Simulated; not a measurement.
# AlN (P6_3mc): energy and pressure against volume, part 2 of 4

How does AlN (P6_3mc) respond to strong compression and slight expansion?

DFT PBEsol, scalar-relativistic, plane waves, PAW. Earlier steps stand in the parts before.

### 3 Volume × 1.04

The COD entry's cell or inner coordinates are ideal or old and differ from later refinements, so a difference from it is no clean test against experiment.

File input.yaml:

```yaml
crystal:
  lattice:
    - [3.1547669129, 0.0, 0.0]
    - [-1.5773834565, 2.7321082896, 0.0]
    - [0.0, 0.0, 5.0490077465]
  atoms:
    - { symbol: Al, position: [0.3333333333, 0.6666666667, -0.0009953168] }
    - { symbol: Al, position: [0.6666666667, 0.3333333333, 0.4990046832] }
    - { symbol: "N", position: [0.3333333333, 0.6666666667, 0.3809953168] }
    - { symbol: "N", position: [0.6666666667, 0.3333333333, 0.8809953168] }
basis:
  ecutwfc: 420
  ecutrho_ratio: 4
kpoints:
  mp_grid: { grid: [10, 10, 6] }
hamiltonian:
  xc: pbesol
scf:
  occupations: { method: gaussian, width: 0.05 }
output:
  forces: true
  stress: true
  eigenvalues: true
relax:
  f_tol: 0.01
  max_steps: 40
  cell: { stress_tol: 0.1, fix: [volume] }
```

The run is started by

```
$ dft run input.yaml --threads 1 --pin off --max-ram 2560MiB --backend cpu --events-out ev --progress --plain --runs-dir out
```

The program printed:

```text
Warning: RAYON_NUM_THREADS=1 ignored (pool sized by the plan → 1); use --threads N
Engine: dft, aarch64-unknown-linux-gnu
Pseudopotentials: kind: paw
Pseudopotential: Al, paw, valence charge 3, recommended cutoff 420 eV (normal), Al.paw
Pseudopotential: N, paw, valence charge 5, recommended cutoff 420 eV (normal), N.paw
Functional definition: PBEsol
  exchange = pbesol_x
  correlation = pbesol_c
Crystal: 4 atoms, lattice volume = 43.518 Å³
Basis set: ecut = 420 eV, 845 PW (Γ), exchange–correlation on 48×48×72 points (8 copies of the dense FFT grid, shifted against one another)
Bands: 12, of which v1, the nominal top of the filled ones, is band 8 counted from 1 (7 counted from 0)
Symmetry: 12 space group operations
Space group: P63mc (ITA 186), of the structure as read, at distance tolerance 3.5e-5 Å
k-points: 56 of 600 (time reversal used)
Non-local potential: Al, projectors of the file, l = 0: 2, l = 1: 2, l = 2: 1
Non-local potential: N, projectors of the file, l = 0: 2, l = 1: 2, l = 2: 1
PAW form: soft (Blöchl's): semilocal exchange-correlation on the pseudo side does not see the compensation charge
PAW frozen core: Al, regenerated for the run's functional, and the local potential with it (the file was generated under x = pbe(κ = 0.804, μ = 0.2195149727645171), c = pbe(β = 0.06672455060314922))
PAW frozen core: N, regenerated for the run's functional, and the local potential with it (the file was generated under x = pbe(κ = 0.804, μ = 0.2195149727645171), c = pbe(β = 0.06672455060314922))
PAW one-centre angular grid: Al, 110 points (default); XC on 64 Gauss nodes
PAW one-centre angular grid: N, 110 points (default); XC on 64 Gauss nodes
Initial density: superposition of atomic densities (neutral atoms: chi_scale 0, normalization atom), corrected by the library's trained network
Initial wavefunctions: pseudopotential atomic-orbital guess
Functional: x = pbesol(κ = 0.804, μ = 0.12345679012345678), c = pbesol(β = 0.046)
SCF iter   1: F=—  HF=-1811.891459 eV  |F-HF|=—  |Δ(HF+E_count)|=         —  Δρ=1.02e-2  dr2=4.92e-2  ethr=1.77e-3  ⟨swp⟩=5.5  Hψ=4356  notcnv=0
preconditioner: auto → none  [insulator: Δε(μ)=3.679 eV  Ē_g=12.643 eV  σ=0.050 eV  W_gap=1.00  n_scr=8 (ndim 8)  ℏωp=22.5 eV  f_vac=0.000  D(μ)=0.00/eV (n_scr^D=0)  ε∞_Penn≈4.2]
SCF iter   2: F=—  HF=-1811.877701 eV  |F-HF|=—  |Δ(HF+E_count)|=   1.38e-2  Δρ=1.27e-3  dr2=7.72e-4  ethr=3.08e-4  ⟨swp⟩=2.9  Hψ=1652  notcnv=0
SCF iter   3: F=—  HF=-1811.877543 eV  |F-HF|=—  |Δ(HF+E_count)|=   1.58e-4  Δρ=4.65e-4  dr2=5.27e-5  ethr=4.83e-6  ⟨swp⟩=2.1  Hψ=1060  notcnv=0
SCF iter   4: F=—  HF=-1811.877382 eV  |F-HF|=—  |Δ(HF+E_count)|=   1.61e-4  Δρ=2.10e-5  dr2=8.20e-8  ethr=6.25e-10  ⟨swp⟩=4.6  Hψ=3838  notcnv=0
iter 5 did not close the SCF: its close was put off for the readings that it lacked (scf_convergence_deferred on its scf_iter line)
SCF iter   5: F=-1811.877382 eV  HF=-1811.877382 eV  |F-HF|=1.87e-10  |Δ(HF+E_count)|=   2.95e-8  Δρ=1.31e-6  dr2=2.85e-10  ethr=5.12e-10  ⟨swp⟩=2.5  Hψ=1147  notcnv=0
SCF iter   6: F=-1811.877382 eV  HF=-1811.877382 eV  |F-HF|=4.77e-12  |Δ(HF+E_count)|=  2.35e-10  Δρ=1.42e-7  dr2=3.67e-12  ethr=1.78e-12  ⟨swp⟩=1.0  Hψ=1997  notcnv=0
SCF 1 converged in 6 iterations: F = -1811.877382 eV  dr2 = 3.67e-12
relax step   1: F+E_penalty+E_count = -1811.87738242 eV  Δ(F+E_penalty+E_count) = +0.000e0 eV  max|allowed force component| = 1.507e-2 eV/Å  Δτ_max = 0.0000 Å  P = -7.300 GPa  Ω = 43.518 Å³  fix = [volume]  reactions: volume -7.300 GPa  (6 SCF iters, dr2 threshold 1.00e-7 eV, accepted)
Initial density: handed on by an earlier stage of this run
Initial wavefunctions: those handed on with the density
iter 1 solved again at ethr=6.38e-8 eV; its pass at ethr=3.10e-3 eV (dr2=1.02e-5 eV) is discarded
SCF iter   1: F=—  HF=-1811.877695 eV  |F-HF|=—  |Δ(HF+E_count)|=         —  Δρ=2.02e-4  dr2=1.48e-5  ethr=6.38e-8  ⟨swp⟩=2.3  Hψ=4541  notcnv=0
preconditioner: auto → none  [insulator: Δε(μ)=3.768 eV  Ē_g=12.713 eV  σ=0.050 eV  W_gap=1.00  n_scr=8 (ndim 8)  ℏωp=22.5 eV  f_vac=0.000  D(μ)=0.00/eV (n_scr^D=0)  ε∞_Penn≈4.1]
SCF iter   2: F=—  HF=-1811.877533 eV  |F-HF|=—  |Δ(HF+E_count)|=   1.62e-4  Δρ=8.89e-5  dr2=2.54e-6  ethr=6.38e-8  ⟨swp⟩=2.0  Hψ=1112  notcnv=0
iter 3 did not close the SCF: its close was put off for the readings that it lacked (scf_convergence_deferred on its scf_iter line)
SCF iter   3: F=-1811.877532 eV  HF=-1811.877532 eV  |F-HF|=4.28e-9  |Δ(HF+E_count)|=   5.33e-7  Δρ=7.54e-6  dr2=1.00e-8  ethr=1.59e-8  ⟨swp⟩=2.0  Hψ=1120  notcnv=0
iter 4 did not close the SCF: its close was put off for the readings that it lacked (scf_convergence_deferred on its scf_iter line)
SCF iter   4: F=-1811.877532 eV  HF=-1811.877532 eV  |F-HF|=1.85e-10  |Δ(HF+E_count)|=   5.27e-9  Δρ=1.67e-6  dr2=6.74e-10  ethr=6.25e-11  ⟨swp⟩=2.2  Hψ=1121  notcnv=0
iter 5 did not close the SCF: its close was put off for the readings that it lacked (scf_convergence_deferred on its scf_iter line)
SCF iter   5: F=-1811.877532 eV  HF=-1811.877532 eV  |F-HF|=5.46e-12  |Δ(HF+E_count)|=  5.68e-11  Δρ=2.88e-7  dr2=2.00e-11  ethr=4.21e-12  ⟨swp⟩=2.1  Hψ=1013  notcnv=0
SCF iter   6: F=-1811.877532 eV  HF=-1811.877532 eV  |F-HF|=0.00e0  |Δ(HF+E_count)|=  2.05e-12  Δρ=4.18e-8  dr2=2.05e-13  ethr=1.00e-12  ⟨swp⟩=1.0  Hψ=1568  notcnv=0
SCF 2 converged in 6 iterations: F = -1811.877532 eV  dr2 = 2.05e-13
relax step   2: F+E_penalty+E_count = -1811.87753235 eV  Δ(F+E_penalty+E_count) = -1.499e-4 eV  max|allowed force component| = 8.574e-3 eV/Å  Δτ_max = 0.0011 Å  P = -7.278 GPa  Ω = 43.518 Å³  energy of the carried Pulay correction = -6.823e-17 eV  fix = [volume]  reactions: volume -7.278 GPa  (6 SCF iters, dr2 threshold 2.80e-7 eV, accepted)
Initial wavefunctions: pseudopotential atomic-orbital guess (no wavefunctions were taken with the density)
iter 1 solved again at ethr=7.95e-9 eV; its pass at ethr=3.10e-3 eV (dr2=1.27e-6 eV) is discarded
SCF iter   1: F=—  HF=-1811.877732 eV  |F-HF|=—  |Δ(HF+E_count)|=         —  Δρ=1.31e-5  dr2=9.97e-9  ethr=7.95e-9  ⟨swp⟩=3.1  Hψ=6324  notcnv=0
preconditioner: auto → none  [insulator: Δε(μ)=3.769 eV  Ē_g=12.713 eV  σ=0.050 eV  W_gap=1.00  n_scr=8 (ndim 8)  ℏωp=22.5 eV  f_vac=0.000  D(μ)=0.00/eV (n_scr^D=0)  ε∞_Penn≈4.1]
SCF iter   2: F=—  HF=-1811.877574 eV  |F-HF|=—  |Δ(HF+E_count)|=   1.58e-4  Δρ=6.03e-6  dr2=2.64e-9  ethr=6.23e-11  ⟨swp⟩=3.1  Hψ=1303  notcnv=0
SCF iter   3: F=—  HF=-1811.877574 eV  |F-HF|=—  |Δ(HF+E_count)|=   3.73e-9  Δρ=2.97e-6  dr2=4.77e-10  ethr=1.65e-11  ⟨swp⟩=2.1  Hψ=967  notcnv=0
iter 4 did not close the SCF: its close was put off for the readings that it lacked (scf_convergence_deferred on its scf_iter line)
SCF iter   4: F=-1811.877574 eV  HF=-1811.877574 eV  |F-HF|=2.96e-12  |Δ(HF+E_count)|=   1.42e-9  Δρ=2.13e-7  dr2=6.62e-12  ethr=2.98e-12  ⟨swp⟩=2.6  Hψ=1116  notcnv=0
iter 5 did not close the SCF: its close was put off for the readings that it lacked (scf_convergence_deferred on its scf_iter line)
SCF iter   5: F=-1811.877574 eV  HF=-1811.877574 eV  |F-HF|=2.27e-13  |Δ(HF+E_count)|=  3.87e-12  Δρ=8.21e-8  dr2=1.32e-12  ethr=1.00e-12  ⟨swp⟩=1.0  Hψ=672  notcnv=0
iter 6 did not close the SCF: its close was put off for the readings that it lacked (scf_convergence_deferred on its scf_iter line)
SCF iter   6: F=-1811.877574 eV  HF=-1811.877574 eV  |F-HF|=0.00e0  |Δ(HF+E_count)|=  2.27e-13  Δρ=1.79e-8  dr2=5.94e-14  ethr=1.00e-12  ⟨swp⟩=1.0  Hψ=672  notcnv=0
iter 7 did not close the SCF: its close was put off for the readings that it lacked (scf_convergence_deferred on its scf_iter line)
SCF iter   7: F=-1811.877574 eV  HF=-1811.877574 eV  |F-HF|=4.55e-13  |Δ(HF+E_count)|=  4.55e-13  Δρ=8.38e-9  dr2=1.31e-14  ethr=1.00e-12  ⟨swp⟩=1.0  Hψ=672  notcnv=0
SCF iter   8: F=-1811.877574 eV  HF=-1811.877574 eV  |F-HF|=0.00e0  |Δ(HF+E_count)|=  4.55e-13  Δρ=2.02e-9  dr2=7.71e-16  ethr=1.00e-12  ⟨swp⟩=1.0  Hψ=1568  notcnv=0
SCF 3 converged in 8 iterations: F = -1811.877574 eV  dr2 = 7.71e-16
relax step   3: F+E_penalty+E_count = -1811.87757385 eV  Δ(F+E_penalty+E_count) = -4.150e-5 eV  max|allowed force component| = 8.512e-3 eV/Å  Δτ_max = 0.0000 Å  P = -7.278 GPa  Ω = 43.518 Å³  fix = [volume]  reactions: volume -7.278 GPa  stress off target by 3.08e-2 GPa on what of the cell is left free  SCF on the basis re-selected at this cell (its energy is not comparable with the rows above)  (8 SCF iters)
basis re-selected at this cell: Δ(F+E_penalty+E_count) = -4.150e-5 eV, ΔP = +0.000 GPa vs the last step (what re-selecting the basis moved, of the pressure what is left beyond the Pulay correction that the steps carried, after the strain that the cell walked since its last selection, with what the two solves' SCF thresholds leave and, on support functions, any second-order correction that the steps lacked; it is no measure of the basis error at this ecutwfc). This SCF's stress stands 3.08e-2 GPa from its target on what of the cell is left free (relax.cell.stress_tol is 1.00e-1 GPa) and its largest allowed force component is 8.51e-3 eV/Å (relax.f_tol is 1.00e-2 eV/Å): within both
SCF converged after 8 iterations
Free energy (F): -1811.877574 eV
Harris-Foulkes:  -1811.877574 eV  (|F-HF|=0.00e0)
Internal energy: -1811.877574 eV  (E = F + TS)
E sigma→0 (E₀):  -1811.877574 eV
Fermi energy:    8.502463 eV
--- Per-component energies (eV) ---
  E_band       = 23.230145
  E_kinetic    = 314.075580
  E_local      = -453.280081  (includes V_loc(G=0)·N_el)
  E_nonlocal   = 110.551609
  E_hartree    = 155.764467
  E_xc         = -200.344238
  E_vxc        = -213.615135  (∫ρ·V_xc dr)
  E_paw        = -1154.941463  (= ΣΔE_a)
  E_vpaw       = -46.030950  (= ΣTr[D̂ρ^β])
  E_aug_tail   = 0.000189  (compensation charges beyond the density's cutoff)
  E_ewald      = -583.798112
  E_core_change = 0.094476  (= ΣΔE_core)
  E_smearing   = -0.000000  (= −TS)
  E_closure    = 0.000000  (closes the sum)
  Σ components = -1811.877574   (vs F -1811.877574, Δ=0.00e0)
--- Forces (eV/Å), atoms counted from 1 ---
  atom   1  Al     0.00000000     0.00000000     0.00851311
  atom   2  Al    -0.00000000    -0.00000000     0.00851311
  atom   3  N     -0.00000000    -0.00000000    -0.00851014
  atom   4  N      0.00000000     0.00000000    -0.00851014
  max |Σ_I F_I| component: 5.94e-6 eV/Å
--- Stress (GPa, compression-positive) ---
       -7.293332       0.000000      -0.000000
        0.000000      -7.293332       0.000000
       -0.000000       0.000000      -7.247138
  P = ⅓ Tr σ = -7.2779 GPa (-72.779 kbar)
--- Band table (eV; the first three rows and the last of 56) ---
  k-point 0: bands = ["-8.2893", "-6.2421", "0.7536", "5.7817", "5.7817", "6.4208", "6.4208", "6.6177", "10.3872", "12.8540", "16.7911", "17.3845"]
  k-point 1: bands = ["-8.1873", "-6.4379", "1.1089", "5.8223", "5.8223", "6.0044", "6.3757", "6.3757", "10.8984", "12.9179", "16.6197", "17.3574"]
  k-point 2: bands = ["-7.8917", "-6.9060", "2.0459", "4.7260", "5.9346", "5.9346", "6.2543", "6.2543", "11.8580", "12.9744", "16.3455", "17.3031"]
  k-point 55: bands = ["-5.8871", "-5.8871", "1.7829", "1.7829", "3.0627", "3.0627", "5.8021", "5.8021", "13.4094", "13.4094", "14.5181", "14.5181"]
--- Relaxed structure (2 steps of the walk, 2 accepted, 1 SCFs on fresh bases) ---
  F+E_penalty+E_count = -1811.87757385 eV   max|allowed force component| = 8.512e-3 eV/Å   (the final SCF, on the basis selected at the relaxed cell)
  cell:  # Å, volume = 43.5182 Å³
    - [3.152658582310414, 2.8848125771387612e-11, -1.080553328235968e-19]
    - [-1.5763292911801903, 2.7302824217254282, 5.855707167039447e-20]
    - [-1.729358230065581e-19, 8.370459663132887e-21, 5.055763020899603]
  atoms:
    - { symbol: Al, position: [0.3333333333333333, 0.6666666666666666, -0.000768332276589438] }
    - { symbol: Al, position: [0.6666666666666667, 0.3333333333333333, 0.49923166772341077] }
    - { symbol: N, position: [0.3333333333333333, 0.6666666666666666, 0.38076833227658957] }
    - { symbol: N, position: [0.6666666666666667, 0.3333333333333333, 0.8807683322765897] }
```

Run time: 24 s. Hardware: 1 thread of Arm Neoverse N1, shared host; peak memory 0.33 GiB.

The steps of the relaxation:

```csv
step,energy from step 1 (meV/atom),largest force component (eV/Å),pressure (GPa),volume (Å³/atom)
1,0.0,0.015,-7.30,10.880
2,0.0,0.009,-7.28,10.880
3,0.0,0.009,-7.28,10.880
```

Step 1 is the start. Step 3 repeats the geometry before it on a plane-wave basis chosen anew for the final cell, which leaves the energy as it was. The run keeps the 12 symmetry operations that it found, so it can't reach a distortion that breaks them.

Read off: volume 10.880 Å³/atom, pressure -7.28 GPa, gap on the mesh 3.77 eV.

### 4 Volume × 0.92

File input.yaml:

```yaml
crystal:
  lattice:
    - [3.0315210798, 0.0, 0.0]
    - [-1.5157605399, 2.6253742672, 0.0]
    - [0.0, 0.0, 4.8369755794]
  atoms:
    - { symbol: Al, position: [0.3333333333, 0.6666666667, -0.0013788092] }
    - { symbol: Al, position: [0.6666666667, 0.3333333333, 0.4986211908] }
    - { symbol: "N", position: [0.3333333333, 0.6666666667, 0.3813788092] }
    - { symbol: "N", position: [0.6666666667, 0.3333333333, 0.8813788092] }
basis:
  ecutwfc: 420
  ecutrho_ratio: 4
kpoints:
  mp_grid: { grid: [10, 10, 6] }
hamiltonian:
  xc: pbesol
scf:
  occupations: { method: gaussian, width: 0.05 }
output:
  forces: true
  stress: true
  eigenvalues: true
relax:
  f_tol: 0.01
  max_steps: 40
  cell: { stress_tol: 0.1, fix: [volume] }
```

The run is started by

```
$ dft run input.yaml --threads 1 --pin off --max-ram 2560MiB --backend cpu --events-out ev --progress --plain --runs-dir out
```

The program printed:

```text
Warning: RAYON_NUM_THREADS=1 ignored (pool sized by the plan → 1); use --threads N
Engine: dft, aarch64-unknown-linux-gnu
Pseudopotentials: kind: paw
Pseudopotential: Al, paw, valence charge 3, recommended cutoff 420 eV (normal), Al.paw
Pseudopotential: N, paw, valence charge 5, recommended cutoff 420 eV (normal), N.paw
Functional definition: PBEsol
  exchange = pbesol_x
  correlation = pbesol_c
Crystal: 4 atoms, lattice volume = 38.497 Å³
Basis set: ecut = 420 eV, 725 PW (Γ), exchange–correlation on 48×48×72 points (8 copies of the dense FFT grid, shifted against one another)
Bands: 12, of which v1, the nominal top of the filled ones, is band 8 counted from 1 (7 counted from 0)
Symmetry: 12 space group operations
Space group: P63mc (ITA 186), of the structure as read, at distance tolerance 3.4e-5 Å
k-points: 56 of 600 (time reversal used)
Non-local potential: Al, projectors of the file, l = 0: 2, l = 1: 2, l = 2: 1
Non-local potential: N, projectors of the file, l = 0: 2, l = 1: 2, l = 2: 1
PAW form: soft (Blöchl's): semilocal exchange-correlation on the pseudo side does not see the compensation charge
PAW frozen core: Al, regenerated for the run's functional, and the local potential with it (the file was generated under x = pbe(κ = 0.804, μ = 0.2195149727645171), c = pbe(β = 0.06672455060314922))
PAW frozen core: N, regenerated for the run's functional, and the local potential with it (the file was generated under x = pbe(κ = 0.804, μ = 0.2195149727645171), c = pbe(β = 0.06672455060314922))
PAW one-centre angular grid: Al, 110 points (default); XC on 64 Gauss nodes
PAW one-centre angular grid: N, 110 points (default); XC on 64 Gauss nodes
Initial density: superposition of atomic densities (neutral atoms: chi_scale 0, normalization atom), corrected by the library's trained network
Initial wavefunctions: pseudopotential atomic-orbital guess
Functional: x = pbesol(κ = 0.804, μ = 0.12345679012345678), c = pbesol(β = 0.046)
SCF iter   1: F=—  HF=-1811.739404 eV  |F-HF|=—  |Δ(HF+E_count)|=         —  Δρ=1.10e-2  dr2=4.81e-2  ethr=1.77e-3  ⟨swp⟩=5.4  Hψ=4424  notcnv=0
preconditioner: auto → none  [insulator: Δε(μ)=4.736 eV  Ē_g=13.591 eV  σ=0.050 eV  W_gap=1.00  n_scr=2 (ndim 8)  ℏωp=23.9 eV  f_vac=0.000  D(μ)=0.00/eV (n_scr^D=0)  ε∞_Penn≈4.1]
SCF iter   2: F=—  HF=-1811.725262 eV  |F-HF|=—  |Δ(HF+E_count)|=   1.41e-2  Δρ=1.52e-3  dr2=9.13e-4  ethr=3.00e-4  ⟨swp⟩=3.0  Hψ=1688  notcnv=0
SCF iter   3: F=—  HF=-1811.725068 eV  |F-HF|=—  |Δ(HF+E_count)|=   1.94e-4  Δρ=5.40e-4  dr2=5.41e-5  ethr=5.71e-6  ⟨swp⟩=2.2  Hψ=1076  notcnv=0
SCF iter   4: F=—  HF=-1811.724944 eV  |F-HF|=—  |Δ(HF+E_count)|=   1.24e-4  Δρ=1.80e-5  dr2=4.00e-8  ethr=6.25e-10  ⟨swp⟩=5.0  Hψ=3771  notcnv=0
iter 5 did not close the SCF: its close was put off for the readings that it lacked (scf_convergence_deferred on its scf_iter line)
SCF iter   5: F=-1811.724944 eV  HF=-1811.724944 eV  |F-HF|=3.97e-10  |Δ(HF+E_count)|=   2.89e-8  Δρ=2.21e-6  dr2=5.69e-10  ethr=2.50e-10  ⟨swp⟩=2.1  Hψ=1044  notcnv=0
SCF iter   6: F=-1811.724944 eV  HF=-1811.724944 eV  |F-HF|=1.59e-11  |Δ(HF+E_count)|=  5.03e-10  Δρ=3.13e-7  dr2=2.56e-11  ethr=3.55e-12  ⟨swp⟩=1.1  Hψ=1981  notcnv=0
SCF 1 converged in 6 iterations: F = -1811.724944 eV  dr2 = 2.56e-11
relax step   1: F+E_penalty+E_count = -1811.72494383 eV  Δ(F+E_penalty+E_count) = +0.000e0 eV  max|allowed force component| = 3.237e-2 eV/Å  Δτ_max = 0.0000 Å  P = +19.654 GPa  Ω = 38.497 Å³  fix = [volume]  reactions: volume +19.654 GPa  (6 SCF iters, dr2 threshold 1.00e-7 eV, accepted)
[... 14 lines left out ...]
relax step   2: F+E_penalty+E_count = -1811.72522416 eV  Δ(F+E_penalty+E_count) = -2.803e-4 eV  max|allowed force component| = 3.094e-2 eV/Å  Δτ_max = 0.0012 Å  P = +19.617 GPa  Ω = 38.497 Å³  energy of the carried Pulay correction = +4.318e-17 eV  fix = [volume]  reactions: volume +19.617 GPa  (6 SCF iters, dr2 threshold 4.00e-7 eV, accepted)
[... 26 lines left out ...]
relax step   4: F+E_penalty+E_count = -1811.72539425 eV  Δ(F+E_penalty+E_count) = -1.395e-5 eV  max|allowed force component| = 1.329e-3 eV/Å  Δτ_max = 0.0005 Å  P = +19.562 GPa  Ω = 38.497 Å³  energy of the carried Pulay correction = +4.318e-17 eV  fix = [volume]  reactions: volume +19.562 GPa  (6 SCF iters, dr2 threshold 4.49e-8 eV, accepted)
[... 16 lines left out ...]
relax step   5: F+E_penalty+E_count = -1811.72537468 eV  Δ(F+E_penalty+E_count) = +1.957e-5 eV  max|allowed force component| = 1.410e-3 eV/Å  Δτ_max = 0.0000 Å  P = +19.563 GPa  Ω = 38.497 Å³  fix = [volume]  reactions: volume +19.563 GPa  stress off target by 4.65e-2 GPa on what of the cell is left free  SCF on the basis re-selected at this cell (its energy is not comparable with the rows above)  (8 SCF iters)
[... 1 line left out ...]
SCF converged after 8 iterations
Free energy (F): -1811.725375 eV
Harris-Foulkes:  -1811.725375 eV  (|F-HF|=4.55e-13)
Internal energy: -1811.725375 eV  (E = F + TS)
E sigma→0 (E₀):  -1811.725375 eV
Fermi energy:    10.414198 eV
--- Per-component energies (eV) ---
  E_band       = 40.444840
  E_kinetic    = 325.181802
  E_local      = -430.988482  (includes V_loc(G=0)·N_el)
  E_nonlocal   = 113.032431
  E_hartree    = 149.434753
  E_xc         = -203.638854
  E_vxc        = -217.780176  (∫ρ·V_xc dr)
  E_paw        = -1156.717730  (= ΣΔE_a)
  E_vpaw       = -47.870429  (= ΣTr[D̂ρ^β])
  E_aug_tail   = 0.000190  (compensation charges beyond the density's cutoff)
  E_ewald      = -608.123959
  E_core_change = 0.094476  (= ΣΔE_core)
  E_smearing   = -0.000000  (= −TS)
  E_closure    = 0.000000  (closes the sum)
  Σ components = -1811.725375   (vs F -1811.725375, Δ=0.00e0)
--- Forces (eV/Å), atoms counted from 1 ---
  atom   1  Al    -0.00000000    -0.00000000     0.00140758
  atom   2  Al     0.00000000     0.00000000     0.00140758
  atom   3  N      0.00000000     0.00000000    -0.00141284
  atom   4  N      0.00000000    -0.00000000    -0.00141284
  max |Σ_I F_I| component: 1.05e-5 eV/Å
--- Stress (GPa, compression-positive) ---
       19.586385       0.000000       0.000000
        0.000000      19.586385       0.000000
        0.000000       0.000000      19.516601
  P = ⅓ Tr σ = 19.5631 GPa (195.631 kbar)
--- Band table (eV; the first three rows and the last of 56) ---
  k-point 0: bands = ["-7.7119", "-5.2314", "1.5577", "6.9962", "6.9962", "7.6906", "7.6906", "8.0229", "12.8054", "15.1717", "19.1943", "19.4972"]
  k-point 1: bands = ["-7.5926", "-5.4823", "1.9804", "7.0402", "7.0402", "7.4085", "7.6417", "7.6417", "13.2829", "15.2488", "19.0056", "19.4567"]
  k-point 2: bands = ["-7.2456", "-6.0650", "3.0682", "6.0547", "7.1620", "7.1620", "7.5094", "7.5094", "14.2237", "15.3338", "18.7062", "19.5043"]
  k-point 55: bands = ["-4.8582", "-4.8582", "2.7285", "2.7285", "3.9770", "3.9770", "7.1542", "7.1542", "15.2567", "15.2567", "16.5463", "16.5463"]
--- Relaxed structure (4 steps of the walk, 4 accepted, 1 SCFs on fresh bases) ---
  F+E_penalty+E_count = -1811.72537468 eV   max|allowed force component| = 1.410e-3 eV/Å   (the final SCF, on the basis selected at the relaxed cell)
  cell:  # Å, volume = 38.4969 Å³
    - [3.035884304328368, 0.0, 0.0]
    - [-1.517942152164184, 2.629152930498815, -2.480175219425897e-34]
    - [0.0, -4.56946162642049e-34, 4.8230820035438615]
  atoms:
    - { symbol: Al, position: [0.33333333333333326, 0.6666666666666665, -0.002108137213308918] }
    - { symbol: Al, position: [0.6666666666666666, 0.33333333333333326, 0.497891862786691] }
    - { symbol: N, position: [0.33333333333333326, 0.6666666666666665, 0.3821081372133089] }
    - { symbol: N, position: [0.6666666666666666, 0.33333333333333326, 0.882108137213309] }
```

Run time: 34 s. Hardware: 1 thread of Arm Neoverse N1, shared host; peak memory 0.32 GiB.

Relaxation path:

```csv
step,energy from step 1 (meV/atom),largest force component (eV/Å),pressure (GPa),volume (Å³/atom)
1,0.0,0.032,19.65,9.624
2,-0.1,0.031,19.62,9.624
3,-0.1,0.015,19.57,9.624
4,-0.1,0.001,19.56,9.624
5,-0.1,0.001,19.56,9.624
```

Step 1 is the start. Step 5 repeats the geometry before it on a plane-wave basis chosen anew for the final cell, which leaves the energy as it was. The run keeps the 12 symmetry operations that it found, so it can't reach a distortion that breaks them.

Result: volume 9.624 Å³/atom, pressure 19.56 GPa, mesh gap 4.78 eV.

[end of part 2 of 4]
